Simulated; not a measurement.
# AlN with one O guest: a line through an energy map, part 2 of 2

How does the energy of AlN with one O guest (13 atoms in the cell, cell charge −2) vary with place of O13 along a1, at place of O13 along a2 = 0.333?

DFT PBE, scalar-relativistic, plane waves, PAW. Earlier steps stand in the parts before.

## Step 6: Point (3/6, 2/6) of the map's two axes

input.yaml

```yaml
crystal:
  lattice:
    - [0.0, 5.4209177894, 0.0]
    - [4.6946525174, 2.7104588947, 0.0]
    - [1.5648841725, 2.7104588947, -5.0173032437]
  atoms:
    - { symbol: Al, position: [0.3339095018, 0.0005761684, 0.9982714947] }
    - { symbol: Al, position: [0.6672428351, 0.3339095018, 0.9982714947] }
    - { symbol: Al, position: [0.0005761684, 0.6672428351, 0.9982714947] }
    - { symbol: Al, position: [0.1672428351, 0.5005761684, 0.4982714947] }
    - { symbol: Al, position: [0.5005761684, 0.8339095018, 0.4982714947] }
    - { symbol: Al, position: [0.8339095018, 0.1672428351, 0.4982714947] }
    - { symbol: "N", position: [0.4610904982, 0.1277571649, 0.6167285053] }
    - { symbol: "N", position: [0.7944238316, 0.4610904982, 0.6167285053] }
    - { symbol: "N", position: [0.1277571649, 0.7944238316, 0.6167285053] }
    - { symbol: "N", position: [0.2944238316, 0.6277571649, 0.1167285053] }
    - { symbol: "N", position: [0.6277571649, 0.9610904982, 0.1167285053] }
    - { symbol: "N", position: [0.9610904982, 0.2944238316, 0.1167285053] }
    - { symbol: O, position: [-0.2772016093, 0.7227510092, 0.831604828] }
total_charge: -2
basis:
  ecutwfc: 420
kpoints:
  mp_grid: { grid: [6, 6, 4] }
hamiltonian:
  xc: pbe
  pseudopotentials: { kind: paw, paw: { folder: soft_1 } }
scf:
  occupations: { method: gaussian, width: 0.05 }
output:
  forces: true
  stress: true
  eigenvalues: true
  write_density: true
  write_potential: true
  elf: true
  volumetric_format: npy
```

Command:

```
$ dft run input.yaml --threads 4 --pin off --max-ram 8192MiB --backend cpu --events-out ev --progress --plain --runs-dir out
```

Log, shortened:

```text
Warning: RAYON_NUM_THREADS=4 ignored (pool sized by the plan → 4); use --threads N
[...]
Pseudopotentials: kind: paw
Pseudopotential: Al, paw, valence charge 3, recommended cutoff 420 eV (normal), <dir>
Pseudopotential: N, paw, valence charge 5, recommended cutoff 420 eV (normal), <dir>
Pseudopotential: O, paw, valence charge 6, recommended cutoff 420 eV (normal), <dir>
Functional definition: PBE
[...]
Crystal: 13 atoms, lattice volume = 127.687 Å³
Basis set: ecut = 420 eV, 2483 PW (Γ), exchange–correlation on 80×80×80 points (8 copies of the dense FFT grid, shifted against one another)
Bands: 41, of which v1, the nominal top of the filled ones, is band 28 counted from 1 (27 counted from 0)
Symmetry: 1 space group operations
Space group: P1 (ITA 1), of the structure as read, at distance tolerance 5.0e-5 Å
k-points: 76 of 144 (time reversal used)
[...]
SCF iter   8: F=-6086.806570 eV  HF=-6086.806570 eV  |F-HF|=3.58e-10  |Δ(HF+E_count)|=   6.97e-8  Δρ=2.68e-6  dr2=7.68e-9  ethr=1.79e-10  ⟨swp⟩=15.9  Hψ=23272  notcnv=0
[...]
SCF converged after 8 iterations
Free energy (F): -6086.806570 eV
[...]
E sigma→0 (E₀):  -6086.806570 eV
Fermi energy:    10.880803 eV
[...]
--- Forces (eV/Å), atoms counted from 1 ---
  atom   1  Al    -2.43419028     1.39319943     1.01170547
  atom   2  Al     2.42376769     1.41139918     1.01205084
  atom   3  Al     0.01007411    -2.80472375     1.01156647
  atom   4  Al     0.68746409    -0.58576339    -0.40786983
  atom   5  Al     0.16301780     0.88822258    -0.40800077
  atom   6  Al    -0.85020819    -0.30215206    -0.40705928
  atom   7  N      4.08653321    -2.19661684     2.48762974
  atom   8  N     -3.94871165    -2.44229932     2.49014410
[...]
--- Stress (GPa, compression-positive) ---
        1.619644       0.004228      -0.000412
        0.004227       1.614654      -0.000170
       -0.000413      -0.000138       4.903634
  P = ⅓ Tr σ = 2.7126 GPa (27.126 kbar)
--- Band table (eV; the first three rows and the last of 76) ---
[...]
```

Wall time 23 s (4 threads of Arm Neoverse N1, shared host); peak memory 0.6 GiB.

## Step 7: Changing settings: accuracy low, ecutwfc left out

input.yaml, as its differences from that of step 6:

```diff
@@ -20,4 +20,2 @@
 total_charge: -2
-basis:
-  ecutwfc: 420
 kpoints:
@@ -31,7 +29,4 @@
   forces: true
+  eigenvalues: true
   stress: true
-  eigenvalues: true
-  write_density: true
-  write_potential: true
-  elf: true
-  volumetric_format: npy
+accuracy: low
```

Command:

```
$ dft run input.yaml --threads 4 --pin off --max-ram 8192MiB --backend cpu --events-out ev --progress --plain --runs-dir out
```

Log, shortened:

```text
Warning: RAYON_NUM_THREADS=4 ignored (pool sized by the plan → 4); use --threads N
[...]
Pseudopotentials: kind: paw
Pseudopotential: Al, paw, valence charge 3, recommended cutoff 420 eV (normal), <dir>
Pseudopotential: N, paw, valence charge 5, recommended cutoff 420 eV (normal), <dir>
Pseudopotential: O, paw, valence charge 6, recommended cutoff 420 eV (normal), <dir>
Functional definition: PBE
[...]
Crystal: 13 atoms, lattice volume = 127.687 Å³
Basis set: ecut = 420 eV, 2483 PW (Γ), exchange–correlation on 80×80×80 points (8 copies of the dense FFT grid, shifted against one another)
Bands: 41, of which v1, the nominal top of the filled ones, is band 28 counted from 1 (27 counted from 0)
Symmetry: 1 space group operations
Space group: P1 (ITA 1), of the structure as read, at distance tolerance 5.0e-5 Å
k-points: 76 of 144 (time reversal used)
[...]
SCF iter   8: F=-6086.806570 eV  HF=-6086.806570 eV  |F-HF|=4.31e-10  |Δ(HF+E_count)|=   6.96e-8  Δρ=2.67e-6  dr2=7.59e-9  ethr=1.79e-10  ⟨swp⟩=11.6  Hψ=12224  notcnv=0
[...]
SCF converged after 8 iterations
Free energy (F): -6086.806570 eV
[...]
E sigma→0 (E₀):  -6086.806570 eV
Fermi energy:    10.880802 eV
[...]
--- Forces (eV/Å), atoms counted from 1 ---
  atom   1  Al    -2.43419059     1.39319957     1.01170537
  atom   2  Al     2.42376805     1.41139937     1.01205074
  atom   3  Al     0.01007410    -2.80472410     1.01156639
  atom   4  Al     0.68746407    -0.58576324    -0.40786976
  atom   5  Al     0.16301768     0.88822244    -0.40800072
  atom   6  Al    -0.85020800    -0.30215205    -0.40705924
  atom   7  N      4.08653393    -2.19661718     2.48763023
  atom   8  N     -3.94871234    -2.44229986     2.49014460
[...]
--- Stress (GPa, compression-positive) ---
        1.619657       0.004228      -0.000412
        0.004227       1.614666      -0.000170
       -0.000413      -0.000138       4.903655
  P = ⅓ Tr σ = 2.7127 GPa (27.127 kbar)
--- Band table (eV; the first three rows and the last of 76) ---
[...]
```

Wall time 16 s (4 threads of Arm Neoverse N1, shared host); peak memory 0.58 GiB.

| run | ending | energy change | pressure (GPa) | gap (eV) | force (eV/Å) | cycles | time |
| --- | --- | --- | --- | --- | --- | --- | --- |
| step 6 | converged | 0 | 2.7 | 1.38 | 5.27 | 8 | 23 s |
| variant | converged | 0.0 meV/atom | 2.7 | 1.38 | 5.27 | 8 | 16 s |

The changed keys (accuracy and ecutwfc) make no visible difference here (energy 0.0 meV/atom).

## Step 8: Point (5/6, 2/6) of the map's two axes

input.yaml, as its differences from that of step 6:

```diff
@@ -18,3 +18,3 @@
     - { symbol: "N", position: [0.9610904982, 0.2944238316, 0.1167285053] }
-    - { symbol: O, position: [-0.2772016093, 0.7227510092, 0.831604828] }
+    - { symbol: O, position: [-0.4994238316, 0.8338621203, 0.831604828] }
 total_charge: -2
```

Command:

```
$ dft run input.yaml --threads 4 --pin off --max-ram 8192MiB --backend cpu --events-out ev --progress --plain --runs-dir out
```

Log, shortened:

```text
Warning: RAYON_NUM_THREADS=4 ignored (pool sized by the plan → 4); use --threads N
[...]
Pseudopotentials: kind: paw
Pseudopotential: Al, paw, valence charge 3, recommended cutoff 420 eV (normal), <dir>
Pseudopotential: N, paw, valence charge 5, recommended cutoff 420 eV (normal), <dir>
Pseudopotential: O, paw, valence charge 6, recommended cutoff 420 eV (normal), <dir>
Functional definition: PBE
[...]
Crystal: 13 atoms, lattice volume = 127.687 Å³
Basis set: ecut = 420 eV, 2483 PW (Γ), exchange–correlation on 80×80×80 points (8 copies of the dense FFT grid, shifted against one another)
Bands: 41, of which v1, the nominal top of the filled ones, is band 28 counted from 1 (27 counted from 0)
Symmetry: 1 space group operations
Space group: P1 (ITA 1), of the structure as read, at distance tolerance 5.0e-5 Å
k-points: 76 of 144 (time reversal used)
[...]
SCF converged after 10 iterations
Free energy (F): -6077.145142 eV
[...]
E sigma→0 (E₀):  -6077.143966 eV
Entropy (-TS):   -0.002352 eV (-0.181 meV/atom)
Fermi energy:    12.553967 eV
[...]
--- Forces (eV/Å), atoms counted from 1 ---
  atom   1  Al    20.79315699     0.10706761   -17.58847044
  atom   2  Al     0.53552391    -0.18576244     0.01112721
  atom   3  Al     0.00633313     0.28617495    -0.38199798
  atom   4  Al    -0.24384241     0.20480071     0.90948701
  atom   5  Al    -0.92856661     0.08079905    -0.05133011
  atom   6  Al     1.12473271    -0.41670722     0.55466006
  atom   7  N      7.05669927     2.05911772     8.45208941
  atom   8  N     -1.89113585    -0.09070588     0.14640736
[...]
--- Stress (GPa, compression-positive) ---
       34.902440       4.800424      -8.412183
        4.800427      -5.060752      10.179804
       -8.412184      10.179796      45.937273
  P = ⅓ Tr σ = 25.2597 GPa (252.597 kbar)
--- Band table (eV; the first three rows and the last of 76) ---
[...]
```

Run time: 25 s. Hardware: 4 threads of Arm Neoverse N1, shared host; peak memory 0.61 GiB.

## Step 9: What came out

This closing draws on all 2 parts.

```
place of O13 along a1  step  energy (eV)  slope (eV per unit fraction)  band gap on the k-mesh (eV)  largest force on an atom (eV/Å)
                0.000     3         14.4                             0                         0.00                             51.2
                0.167     4          9.6                           −46                         0.00                             29.6
                0.333     5          2.4                           −32                         0.10                             11.3
                0.500     6          0.0                             0                         1.38                              5.3
                0.667     –          2.4                            32                         0.24                             11.3
                0.833     8          9.7                            46                         0.03                             29.5
```

Energies count from the lowest point of the line. Rows without a step come from runs not printed here or follow by symmetry. Slopes come from the forces (and the stress, where the cell changes), not from differences of energies.

| run | outcome |
| --- | --- |
| step 7, run with accuracy low, ecutwfc left out (against step 6) | 0.0 meV/atom |

**Reading.** The lowest point of the line is at 0.500. The highest point computed, at 0.000, lies 14.4 eV above the lowest. The gap on the mesh reads zero on part of the line; semilocal functionals close small gaps early. This is one cut through a surface in two coordinates; it holds the lowest point sampled, which need not be a minimum. The host is rigid and the atom is kept to this plane, so wells and barriers of the map are not those of diffusion. The cell is charged and small, and no correction for images or background is made. The gap on the mesh closes on part of the grid. The final runs have no spin polarisation, so no magnetic state was tried and one may lie lower. Where forces pass 15 eV/Å atoms stand far too close, the PAW spheres overlap strongly and those numbers are rough.
